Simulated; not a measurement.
# Ho2C3: one candidate of a structure search, part 2 of 3

Where does this trial cell of Ho2C3 go when cell and atoms are let free?

DFT PBE, scalar-relativistic, plane waves, PAW; 4f electrons in the core of a trivalent norm-conserving potential. The steps go on from the part before.

**4. Full relaxation**

The end of the coarse run is made exact in the group found at a tolerance of 0.06 Å and reduced to its primitive cell.

input.yaml

```yaml
crystal:
  lattice:
    - [4.0865310989, 0.0, 0.0]
    - [-2.0432655494, 3.539039745, 0.0]
    - [0.0, 0.0, 5.1521510856]
  atoms:
    - { symbol: Ho, position: [0.6666666667, 0.3333333333, 0.2403774693] }
    - { symbol: Ho, position: [0.3333333333, 0.6666666667, 0.7596225307] }
    - { symbol: C, position: [0.6666666667, 0.3333333333, 0.7169107992] }
    - { symbol: C, position: [0.3333333333, 0.6666666667, 0.2830892008] }
    - { symbol: C, position: [0.0, 0.0, 0.0] }
basis:
  ecutwfc: 690
kpoints:
  mp_grid: { grid: [12, 12, 8] }
hamiltonian:
  xc: pbe
  pseudopotentials:
    kind: paw
    paw: { Ho: "pseudopotentials/pbe/nc/lanthanide_3plus/Ho.nc.paw" }
scf:
  occupations: { method: gaussian, width: 0.1 }
output:
  forces: true
  stress: true
  eigenvalues: true
  write_density: true
  write_potential: true
  elf: true
  volumetric_format: npy
relax:
  adjacent_minimum: "off"
  f_tol: 0.01
  max_steps: 80
  cell: { stress_tol: 0.05 }
```

Started as:

```console
$ dft run input.yaml --threads 1 --pin off --max-ram 2560MiB --backend cpu --events-out ev --progress --plain --runs-dir out
```

The log of the run:

```text
Warning: RAYON_NUM_THREADS=1 ignored (pool sized by the plan → 1); use --threads N
Ho: read from a norm-conserving record beside PAW files; such a site has no one-centre terms, and under a hybrid no exact exchange with its core (scaled_semilocal), whatever hamiltonian.pseudopotentials.frozen_core_exchange says
Engine: dft, aarch64-unknown-linux-gnu
Pseudopotentials: kind: paw
Pseudopotential: Ho, nc, valence charge 11, recommended cutoff 680.284656 eV (normal), <dir>
Pseudopotential: C, paw, valence charge 4, recommended cutoff 420 eV (normal), C.paw
Functional definition: PBE
  parameter kappa = 0.804
  parameter beta = 0.06672455060314922
  exchange = pbe_x(kappa = kappa, mu = beta*pi^2/3)
  correlation = pbe_c(beta = beta)
Crystal: 5 atoms, lattice volume = 74.512 Å³
Basis set: ecut = 690 eV, 3065 PW (Γ), exchange–correlation on 72×72×90 points (8 copies of the dense FFT grid, shifted against one another)
Bands: 22, of which v1, the nominal top of the filled ones, is band 17 counted from 1 (16 counted from 0)
Symmetry: 12 space group operations
Space group: P-3m1 (ITA 164), of the structure as read, at distance tolerance 4.2e-5 Å
k-points: 131 of 1152
Non-local potential: Ho, projectors of the file, l = 0: 2, l = 1: 2, l = 2: 2, l = 3: 1
Non-local potential: C, projectors of the file, l = 0: 2, l = 1: 2, l = 2: 1
PAW form: soft (Blöchl's): semilocal exchange-correlation on the pseudo side does not see the compensation charge
PAW one-centre angular grid: C, 110 points (default); XC on 64 Gauss nodes
Initial density: superposition of atomic densities (chi_scale 0.1, normalization cell, long waves kept (reshape's long-wave potential 0.00 eV rms))
Initial wavefunctions: pseudopotential atomic-orbital guess
Functional: x = pbe(κ = 0.804, μ = 0.2195149727645171), c = pbe(β = 0.06672455060314922)
SCF iter   1: F=—  HF=-3152.332915 eV  |F-HF|=—  |Δ(HF+E_count)|=         —  Δρ=8.61e-2  dr2=1.17e1  ethr=3.10e-3  ⟨swp⟩=6.4  Hψ=12861  notcnv=0
preconditioner: auto → Kerker (q_TF=auto, 2.394 Å⁻¹)  [metal: Δε(μ)=0.024 eV  Ē_g=13.978 eV  σ=0.100 eV  W_gap=0.13  n_scr=20 (ndim 8)  ℏωp=23.6 eV  f_vac=0.000  D(μ)=0.81/eV (n_scr^D=2)]
SCF iter   2: F=—  HF=-3151.302552 eV  |F-HF|=—  |Δ(HF+E_count)|=    1.03e0  Δρ=4.33e-2  dr2=2.96e0  ethr=3.10e-3  ⟨swp⟩=2.9  Hψ=5005  notcnv=0  defer=87
SCF iter   3: F=—  HF=-3150.972144 eV  |F-HF|=—  |Δ(HF+E_count)|=   3.30e-1  Δρ=7.16e-3  dr2=7.45e-2  ethr=3.10e-3  ⟨swp⟩=2.8  Hψ=4225  notcnv=0  defer=89
SCF iter   4: F=—  HF=-3150.967771 eV  |F-HF|=—  |Δ(HF+E_count)|=   4.37e-3  Δρ=3.26e-3  dr2=1.44e-2  ethr=2.19e-4  ⟨swp⟩=2.5  Hψ=5481  notcnv=0  defer=40
SCF iter   5: F=—  HF=-3150.968082 eV  |F-HF|=—  |Δ(HF+E_count)|=   3.11e-4  Δρ=1.88e-3  dr2=3.96e-3  ethr=4.23e-5  ⟨swp⟩=2.1  Hψ=4131  notcnv=0  defer=40
SCF iter   6: F=—  HF=-3150.967914 eV  |F-HF|=—  |Δ(HF+E_count)|=   1.68e-4  Δρ=3.74e-4  dr2=2.01e-4  ethr=1.17e-5  ⟨swp⟩=2.0  Hψ=3937  notcnv=0  defer=40
SCF iter   7: F=—  HF=-3150.967936 eV  |F-HF|=—  |Δ(HF+E_count)|=   2.18e-5  Δρ=7.71e-5  dr2=3.22e-6  ethr=5.91e-7  ⟨swp⟩=2.1  Hψ=4563  notcnv=0  defer=40
SCF iter   8: F=—  HF=-3150.967944 eV  |F-HF|=—  |Δ(HF+E_count)|=   7.94e-6  Δρ=1.44e-5  dr2=1.37e-7  ethr=9.47e-9  ⟨swp⟩=2.3  Hψ=4927  notcnv=0  defer=40
SCF iter   9: F=-3150.967944 eV  HF=-3150.967944 eV  |F-HF|=2.08e-9  |Δ(HF+E_count)|=   4.82e-8  Δρ=2.23e-6  dr2=6.18e-9  ethr=2.94e-10  ⟨swp⟩=13.8  Hψ=23587  notcnv=0
SCF 1 converged in 9 iterations: F = -3150.967944 eV  dr2 = 6.18e-9
relax step   1: F+E_penalty+E_count = -3150.96794389 eV  Δ(F+E_penalty+E_count) = +0.000e0 eV  max|allowed force component| = 5.062e-2 eV/Å  Δτ_max = 0.0000 Å  P = +0.102 GPa  Ω = 74.512 Å³  (9 SCF iters, dr2 threshold 1.00e-7 eV, accepted)
Crystal: 5 atoms, lattice volume = 74.640 Å³
Basis set: ecut = 690 eV, 3089 PW (Γ), exchange–correlation on 72×72×90 points (8 copies of the dense FFT grid, shifted against one another)
Initial density: handed on by an earlier stage of this run
Initial wavefunctions: those handed on with the density
iter 1 solved again at ethr=1.18e-5 eV; its pass at ethr=3.10e-3 eV (dr2=4.02e-3 eV) is discarded
SCF iter   1: F=—  HF=-3150.968999 eV  |F-HF|=—  |Δ(HF+E_count)|=         —  Δρ=1.73e-3  dr2=4.13e-3  ethr=1.18e-5  ⟨swp⟩=1.0  Hψ=15511  notcnv=0
preconditioner: auto → Kerker (q_TF=auto, 2.393 Å⁻¹)  [metal: Δε(μ)=0.021 eV  Ē_g=13.735 eV  σ=0.100 eV  W_gap=0.12  n_scr=20 (ndim 8)  ℏωp=23.5 eV  f_vac=0.000  D(μ)=1.96/eV (n_scr^D=20)]
SCF iter   2: F=—  HF=-3150.968652 eV  |F-HF|=—  |Δ(HF+E_count)|=   3.48e-4  Δρ=9.14e-4  dr2=1.12e-3  ethr=1.18e-5  ⟨swp⟩=1.0  Hψ=2882  notcnv=0
SCF iter   3: F=—  HF=-3150.968522 eV  |F-HF|=—  |Δ(HF+E_count)|=   1.30e-4  Δρ=1.05e-4  dr2=7.70e-6  ethr=3.31e-6  ⟨swp⟩=1.9  Hψ=3341  notcnv=0
SCF iter   4: F=—  HF=-3150.968525 eV  |F-HF|=—  |Δ(HF+E_count)|=   3.39e-6  Δρ=3.69e-5  dr2=1.77e-6  ethr=2.26e-8  ⟨swp⟩=2.4  Hψ=4924  notcnv=0
iter 5 did not close the SCF: its close was put off for the readings that it lacked (scf_convergence_deferred on its scf_iter line)
SCF iter   5: F=-3150.968525 eV  HF=-3150.968525 eV  |F-HF|=2.71e-8  |Δ(HF+E_count)|=   1.49e-8  Δρ=1.53e-5  dr2=1.14e-7  ethr=5.22e-9  ⟨swp⟩=2.3  Hψ=4753  notcnv=0
SCF iter   6: F=-3150.968525 eV  HF=-3150.968525 eV  |F-HF|=1.11e-10  |Δ(HF+E_count)|=   2.13e-8  Δρ=2.68e-6  dr2=8.67e-9  ethr=3.35e-10  ⟨swp⟩=9.2  Hψ=24277  notcnv=0
SCF 2 converged in 6 iterations: F = -3150.968525 eV  dr2 = 8.67e-9
relax step   2: F+E_penalty+E_count = -3150.96852529 eV  Δ(F+E_penalty+E_count) = -5.814e-4 eV  max|allowed force component| = 3.841e-2 eV/Å  Δτ_max = 0.0113 Å  P = -0.077 GPa  Ω = 74.640 Å³  energy of the carried Pulay correction = -9.485e-6 eV  (6 SCF iters, dr2 threshold 1.85e-7 eV, accepted)
Crystal: 5 atoms, lattice volume = 74.553 Å³
iter 1 solved again at ethr=4.17e-6 eV; its pass at ethr=3.10e-3 eV (dr2=1.42e-3 eV) is discarded
SCF iter   1: F=—  HF=-3150.968861 eV  |F-HF|=—  |Δ(HF+E_count)|=         —  Δρ=8.42e-4  dr2=1.45e-3  ethr=4.17e-6  ⟨swp⟩=2.4  Hψ=17496  notcnv=0
preconditioner: auto → Kerker (q_TF=auto, 2.394 Å⁻¹)  [metal: Δε(μ)=0.005 eV  Ē_g=13.733 eV  σ=0.100 eV  W_gap=0.03  n_scr=20 (ndim 8)  ℏωp=23.6 eV  f_vac=0.000  D(μ)=1.99/eV (n_scr^D=20)]
SCF iter   2: F=—  HF=-3150.968624 eV  |F-HF|=—  |Δ(HF+E_count)|=   2.36e-4  Δρ=4.67e-4  dr2=5.75e-4  ethr=4.17e-6  ⟨swp⟩=1.0  Hψ=2883  notcnv=0
SCF iter   3: F=—  HF=-3150.968474 eV  |F-HF|=—  |Δ(HF+E_count)|=   1.50e-4  Δρ=1.14e-4  dr2=1.79e-5  ethr=1.69e-6  ⟨swp⟩=2.1  Hψ=3873  notcnv=0
SCF iter   4: F=—  HF=-3150.968475 eV  |F-HF|=—  |Δ(HF+E_count)|=   6.68e-7  Δρ=2.95e-5  dr2=9.64e-7  ethr=5.25e-8  ⟨swp⟩=2.4  Hψ=4838  notcnv=0
SCF iter   5: F=—  HF=-3150.968475 eV  |F-HF|=—  |Δ(HF+E_count)|=   8.07e-9  Δρ=1.00e-5  dr2=1.86e-7  ethr=2.84e-9  ⟨swp⟩=2.5  Hψ=5114  notcnv=0
SCF iter   6: F=-3150.968475 eV  HF=-3150.968475 eV  |F-HF|=1.31e-8  |Δ(HF+E_count)|=   2.00e-8  Δρ=4.10e-6  dr2=2.18e-8  ethr=2.71e-10  ⟨swp⟩=11.7  Hψ=23680  notcnv=0
SCF 3 converged in 6 iterations: F = -3150.968475 eV  dr2 = 2.18e-8
relax step   3: F+E_penalty+E_count = -3150.96847511 eV  Δ(F+E_penalty+E_count) = +5.019e-5 eV  max|allowed force component| = 5.384e-2 eV/Å  Δτ_max = 0.0074 Å  P = +0.073 GPa  Ω = 74.553 Å³  energy of the carried Pulay correction = -2.978e-6 eV  (6 SCF iters, dr2 threshold 9.22e-8 eV, rejected (line search))
Crystal: 5 atoms, lattice volume = 74.592 Å³
iter 1 solved again at ethr=1.52e-6 eV; its pass at ethr=3.10e-3 eV (dr2=5.18e-4 eV) is discarded
SCF iter   1: F=—  HF=-3150.968815 eV  |F-HF|=—  |Δ(HF+E_count)|=         —  Δρ=4.86e-4  dr2=5.26e-4  ethr=1.52e-6  ⟨swp⟩=1.0  Hψ=15456  notcnv=0
preconditioner: auto → Kerker (q_TF=auto, 2.393 Å⁻¹)  [metal: Δε(μ)=0.020 eV  Ē_g=13.735 eV  σ=0.100 eV  W_gap=0.11  n_scr=20 (ndim 8)  ℏωp=23.5 eV  f_vac=0.000  D(μ)=1.96/eV (n_scr^D=20)]
SCF iter   2: F=—  HF=-3150.968739 eV  |F-HF|=—  |Δ(HF+E_count)|=   7.57e-5  Δρ=2.69e-4  dr2=2.03e-4  ethr=1.52e-6  ⟨swp⟩=1.0  Hψ=2882  notcnv=0
SCF iter   3: F=—  HF=-3150.968690 eV  |F-HF|=—  |Δ(HF+E_count)|=   4.90e-5  Δρ=7.23e-5  dr2=5.50e-6  ethr=5.97e-7  ⟨swp⟩=2.2  Hψ=4084  notcnv=0
SCF iter   4: F=—  HF=-3150.968692 eV  |F-HF|=—  |Δ(HF+E_count)|=   1.44e-6  Δρ=2.20e-5  dr2=4.87e-7  ethr=1.62e-8  ⟨swp⟩=2.2  Hψ=4739  notcnv=0
SCF iter   5: F=—  HF=-3150.968691 eV  |F-HF|=—  |Δ(HF+E_count)|=   3.80e-7  Δρ=6.65e-6  dr2=6.02e-8  ethr=1.43e-9  ⟨swp⟩=2.0  Hψ=4156  notcnv=0
SCF iter   6: F=—  HF=-3150.968691 eV  |F-HF|=—  |Δ(HF+E_count)|=   1.10e-8  Δρ=2.53e-6  dr2=9.07e-9  ethr=1.77e-10  ⟨swp⟩=2.7  Hψ=4947  notcnv=0
SCF iter   7: F=—  HF=-3150.968691 eV  |F-HF|=—  |Δ(HF+E_count)|=   4.52e-9  Δρ=9.98e-7  dr2=6.63e-10  ethr=2.67e-11  ⟨swp⟩=2.0  Hψ=4074  notcnv=0
SCF iter   8: F=-3150.968691 eV  HF=-3150.968691 eV  |F-HF|=2.36e-11  |Δ(HF+E_count)|=  4.86e-10  Δρ=1.99e-7  dr2=2.26e-11  ethr=1.00e-12  ⟨swp⟩=6.2  Hψ=18019  notcnv=0
SCF 4 converged in 8 iterations: F = -3150.968691 eV  dr2 = 2.26e-11
relax step   4: F+E_penalty+E_count = -3150.96869131 eV  Δ(F+E_penalty+E_count) = -1.660e-4 eV  max|allowed force component| = 6.550e-4 eV/Å  Δτ_max = 0.0036 Å  P = +0.003 GPa  Ω = 74.592 Å³  energy of the carried Pulay correction = -5.892e-6 eV  (8 SCF iters, accepted)
Initial wavefunctions: pseudopotential atomic-orbital guess (no wavefunctions were taken with the density)
iter 1 solved again at ethr=2.98e-7 eV; its pass at ethr=3.10e-3 eV (dr2=1.01e-4 eV) is discarded
SCF iter   1: F=—  HF=-3150.968694 eV  |F-HF|=—  |Δ(HF+E_count)|=         —  Δρ=1.80e-6  dr2=8.17e-10  ethr=2.98e-7  ⟨swp⟩=4.5  Hψ=22419  notcnv=0
eigensolver tolerance schedule: the retry pair's looser diagonalisation over-reported the residual by 123876.46 of it (diagonalisation noise at an unbounded share of the residual, at the tolerance the schedule requests for it); recorded, not acted on — ethr = c·dr2/N_el stays at c = 1.0e-1
preconditioner: auto → Kerker (q_TF=auto, 2.393 Å⁻¹)  [metal: Δε(μ)=0.019 eV  Ē_g=13.734 eV  σ=0.100 eV  W_gap=0.11  n_scr=20 (ndim 8)  ℏωp=23.5 eV  f_vac=0.000  D(μ)=1.97/eV (n_scr^D=20)]
SCF iter   2: F=—  HF=-3150.968697 eV  |F-HF|=—  |Δ(HF+E_count)|=   2.70e-6  Δρ=1.02e-6  dr2=2.10e-10  ethr=2.40e-12  ⟨swp⟩=5.1  Hψ=9682  notcnv=0
SCF iter   3: F=—  HF=-3150.968697 eV  |F-HF|=—  |Δ(HF+E_count)|=  5.23e-11  Δρ=7.00e-7  dr2=9.02e-11  ethr=1.00e-12  ⟨swp⟩=1.1  Hψ=2905  notcnv=0
iter 4 did not close the SCF: its close was put off for the readings that it lacked (scf_convergence_deferred on its scf_iter line)
SCF iter   4: F=-3150.968697 eV  HF=-3150.968697 eV  |F-HF|=1.82e-12  |Δ(HF+E_count)|=  7.50e-11  Δρ=1.03e-7  dr2=4.57e-12  ethr=1.00e-12  ⟨swp⟩=2.1  Hψ=4079  notcnv=0
iter 5 did not close the SCF: its close was put off for the readings that it lacked (scf_convergence_deferred on its scf_iter line)
SCF iter   5: F=-3150.968697 eV  HF=-3150.968697 eV  |F-HF|=9.09e-13  |Δ(HF+E_count)|=  4.55e-13  Δρ=7.23e-8  dr2=1.25e-12  ethr=1.00e-12  ⟨swp⟩=1.0  Hψ=2882  notcnv=0
iter 6 did not close the SCF: its close was put off for the readings that it lacked (scf_convergence_deferred on its scf_iter line)
SCF iter   6: F=-3150.968697 eV  HF=-3150.968697 eV  |F-HF|=0.00e0  |Δ(HF+E_count)|=    0.00e0  Δρ=3.83e-8  dr2=3.97e-13  ethr=1.00e-12  ⟨swp⟩=1.0  Hψ=2882  notcnv=0
iter 7 did not close the SCF: its close was put off for the readings that it lacked (scf_convergence_deferred on its scf_iter line)
SCF iter   7: F=-3150.968697 eV  HF=-3150.968697 eV  |F-HF|=1.36e-12  |Δ(HF+E_count)|=  9.09e-13  Δρ=2.42e-8  dr2=1.50e-13  ethr=1.00e-12  ⟨swp⟩=1.0  Hψ=2882  notcnv=0
SCF iter   8: F=-3150.968697 eV  HF=-3150.968697 eV  |F-HF|=9.09e-13  |Δ(HF+E_count)|=  9.09e-13  Δρ=1.47e-8  dr2=5.31e-14  ethr=1.00e-12  ⟨swp⟩=4.0  Hψ=10609  notcnv=0
SCF 5 converged in 8 iterations: F = -3150.968697 eV  dr2 = 5.31e-14
relax step   5: F+E_penalty+E_count = -3150.96869712 eV  Δ(F+E_penalty+E_count) = -5.810e-6 eV  max|allowed force component| = 6.541e-4 eV/Å  Δτ_max = 0.0000 Å  P = +0.003 GPa  Ω = 74.592 Å³  stress off target by 2.22e-2 GPa  SCF on the basis re-selected at this cell (its energy is not comparable with the rows above)  (8 SCF iters)
basis re-selected at this cell: Δ(F+E_penalty+E_count) = -5.810e-6 eV, ΔP = +0.000 GPa vs the last step (what re-selecting the basis moved, of the pressure what is left beyond the Pulay correction that the steps carried, after the strain that the cell walked since its last selection, with what the two solves' SCF thresholds leave and, on support functions, any second-order correction that the steps lacked; it is no measure of the basis error at this ecutwfc). This SCF's stress stands 2.22e-2 GPa from its target on what of the cell is left free (relax.cell.stress_tol is 5.00e-2 GPa) and its largest allowed force component is 6.54e-4 eV/Å (relax.f_tol is 1.00e-2 eV/Å): within both
SCF converged after 8 iterations
Free energy (F): -3150.968697 eV
Harris-Foulkes:  -3150.968697 eV  (|F-HF|=9.09e-13)
Internal energy: -3150.958866 eV  (E = F + TS)
E sigma→0 (E₀):  -3150.963782 eV
Entropy (-TS):   -0.009831 eV (-1.966 meV/atom)
Fermi energy:    10.340564 eV
--- Per-component energies (eV) ---
  E_band       = -185.498897
  E_kinetic    = 840.386503
  E_local      = -1261.742372  (includes V_loc(G=0)·N_el)
  E_nonlocal   = 112.470526
  E_hartree    = 361.151576
  E_xc         = -745.332375
  E_vxc        = -583.638184  (∫ρ·V_xc dr)
  E_paw        = -294.033765  (= ΣΔE_a)
  E_vpaw       = -15.278525  (= ΣTr[D̂ρ^β])
  E_aug_tail   = 0.000002  (compensation charges beyond the density's cutoff)
  E_ewald      = -2163.858961
  E_smearing   = -0.009831  (= −TS)
  E_closure    = -0.000000  (closes the sum)
  Σ components = -3150.968697   (vs F -3150.968697, Δ=0.00e0)
--- Forces (eV/Å), atoms counted from 1 ---
  atom   1  Ho     0.00000000     0.00000000    -0.00001321
  atom   2  Ho    -0.00000000     0.00000000     0.00001321
  atom   3  C      0.00000000     0.00000000     0.00065406
  atom   4  C     -0.00000000     0.00000000    -0.00065406
  atom   5  C     -0.00000000    -0.00000000     0.00000000
  max |Σ_I F_I| component: 5.55e-17 eV/Å
--- Stress (GPa, compression-positive) ---
        0.015951       0.000000       0.000000
        0.000000       0.015951       0.000000
        0.000000       0.000000      -0.022167
  P = ⅓ Tr σ = 0.0032 GPa (0.032 kbar)
--- Band table (eV; the first three rows and the last of 131) ---
  k-point 0: bands = ["-37.1271", "-37.0617", "-12.4281", "-12.1251", "-12.1251", "-11.9336", "-11.9336", "-11.7604", "-1.0875", "1.0150", "2.9500", "7.1193", "7.1193", "8.5855", "8.5855", "9.6202", "9.6821", "11.3731", "11.3731", "11.5259", "12.9777", "12.9777"]
  k-point 1: bands = ["-37.1248", "-37.0641", "-12.4072", "-12.1180", "-12.1180", "-11.9407", "-11.9407", "-11.7905", "-1.0100", "1.0161", "2.9718", "7.0742", "7.0742", "8.5754", "8.5754", "9.3418", "9.6192", "11.1431", "11.3631", "11.3631", "13.2183", "13.2183"]
  k-point 2: bands = ["-37.1182", "-37.0707", "-12.3464", "-12.0979", "-12.0979", "-11.9608", "-11.9608", "-11.8734", "-0.8057", "0.9952", "3.0441", "6.9756", "6.9756", "8.5342", "8.5342", "8.6850", "9.4812", "10.5373", "11.4016", "11.4016", "13.8068", "13.8068"]
  k-point 130: bands = ["-37.0877", "-37.0877", "-12.4548", "-12.4548", "-12.2236", "-12.1166", "-11.8292", "-11.8292", "1.0060", "2.0330", "2.0330", "6.2788", "6.2788", "7.8910", "9.0737", "9.0737", "10.2567", "11.0382", "11.4115", "11.4115", "14.2200", "14.3108"]
--- Relaxed structure (4 steps of the walk, 3 accepted, 1 SCFs on fresh bases) ---
  F+E_penalty+E_count = -3150.96869712 eV   max|allowed force component| = 6.541e-4 eV/Å   (the final SCF, on the basis selected at the relaxed cell)
  cell:  # Å, volume = 74.5917 Å³
    - [4.088399596643422, -2.8880806970189363e-11, 4.5859583969579567e-20]
    - [-2.0441997982966993, 3.540657911529696, -9.17191679380316e-20]
    - [5.781811018025352e-20, -1.0014390442980449e-19, 5.152920026438179]
  atoms:
    - { symbol: Ho, position: [0.6666666666666666, 0.3333333333333333, 0.2407533016214608] }
    - { symbol: Ho, position: [0.3333333333333333, 0.6666666666666666, 0.7592466983785392] }
    - { symbol: C, position: [0.6666666666666666, 0.3333333333333333, 0.7198064015251944] }
    - { symbol: C, position: [0.3333333333333333, 0.6666666666666666, 0.2801935984748056] }
    - { symbol: C, position: [5.958008698587219e-35, -1.1019961397324315e-34, 2.897817305224548e-70] }
```

Wall time 2.1 min (1 thread of Arm Neoverse V2, shared host); peak memory 0.59 GiB.

Step by step:

| step | E - E(step 1) (eV/cell) | largest force component (eV/Å) | pressure (GPa) | volume (Å³) |
| --- | --- | --- | --- | --- |
| 1 | 0.0000 | 0.0506 | 0.10 | 74.51 |
| 2 | -0.0006 | 0.0384 | -0.08 | 74.64 |
| 3 | -0.0005 | 0.0538 | 0.07 | 74.55 |
| 4 | -0.0007 | 0.0007 | 0.00 | 74.59 |
| 5 | -0.0008 | 0.0007 | 0.00 | 74.59 |

Step 1 is the start. Step 5 repeats the geometry before it on a plane-wave basis chosen anew for that cell, so its energy need not be comparable with the rows above. Step 3 was tried and not accepted.

|  | before | after | change |
| --- | --- | --- | --- |
| a (Å) | 4.087 | 4.088 | 0.0 % |
| b (Å) | 4.087 | 4.088 | 0.0 % |
| c (Å) | 5.152 | 5.153 | 0.0 % |
| volume (Å³/atom) | 14.90 | 14.92 | +0.1 % |
| shortest distance (Å) | 2.370 | 2.369 | 0.0 % |
| space group (0.01 Å) | P-3m1 | P-3m1 | same |

The run keeps the 12 symmetry operations of the start, so it could not have lowered the symmetry.

Density in a lattice plane of the grid's cell (edges 4.09 and 5.15 Å, at 0.333 of the third edge), which holds Ho and C.

Values in e/Å³, 12 rows by 10 columns:
```
0.16 0.19 0.20 0.17 0.16 0.22 0.33 0.35 0.26 0.17
0.18 0.21 0.22 0.18 0.23 0.49 0.93 1.03 0.63 0.28
0.20 0.21 0.22 0.19 0.31 0.85 1.56 1.61 1.13 0.41
0.16 0.13 0.14 0.14 0.28 0.78 1.54 1.65 1.05 0.38
0.11 0.08 0.07 0.09 0.17 0.40 0.76 0.84 0.51 0.23
0.09 0.08 0.08 0.08 0.11 0.19 0.30 0.33 0.23 0.13
0.11 0.12 0.12 0.11 0.13 0.32 0.80 0.92 0.45 0.16
0.16 0.18 0.18 0.16 0.27 1.33 2.84 2.95 1.96 0.42
0.20 0.20 0.21 0.19 0.43 2.25 2.17 1.47 2.91 0.73
0.18 0.20 0.20 0.18 0.32 1.64 2.94 2.85 2.34 0.52
0.16 0.20 0.21 0.17 0.17 0.45 1.20 1.38 0.66 0.20
0.15 0.20 0.22 0.17 0.13 0.15 0.22 0.24 0.17 0.13
```
Columns run along the first of these edges and rows up along the second, over one cell in 10 and 12 even steps from the bottom left corner. Atoms in the plane (fractional): Ho at (0.67, 0.24), C at (0.67, 0.72).

ELF in the same plane.

Ten even steps from ' ' (0.04) to '@' (0.86):
```
::::::::::::::::::::::------------::::..
................::==**####%%%%####++--::
..            ..--**%%@@@@@@@@@@%%##++::
..    ..      ..==##@@%%##****%%@@%%**--
..    ....    ..==%%@@##==..::++%%@@##--
..            ::++%%@@##==....++%%@@##==
..            ::++%%@@@@##****%%@@@@%%==
..            ::++##@@@@@@@@@@@@@@%%##==
..            ::--++####%%%%%%%%##**++--
..................::::::::::::::::::::..
..::--------::..      ..::::::::..      
..--++++++==::..  ..--++##%%%%##++::    
..--++****++--....--##@@@@@@@@@@@@**::  
..--++****++::..::**@@@@##++++%%@@@@==..
..--++++++==::..::##@@%%--  ..**@@@@++..
..::======--::..::**@@@@++::--##@@@@++..
..::--------..  ..==%%@@@@@@@@@@@@##--  
..::--==----::..  ..++##@@@@@@@@##--..  
::--======--::..    ..::==++++==::      
::--======----::..                    ..
```
Columns run along the first of these edges and rows up along the second, over one cell in 20 and 20 even steps from the bottom left corner. Atoms in the plane (fractional): Ho at (0.67, 0.24), C at (0.67, 0.72).

Both are smooth fields of the valence electrons: close to the nuclei they are not physical.

Maxima of ELF outside the ion cores: 0.84 in the shell around C, 0.7 Å from C.

(Part 2 of 3 ends here.)
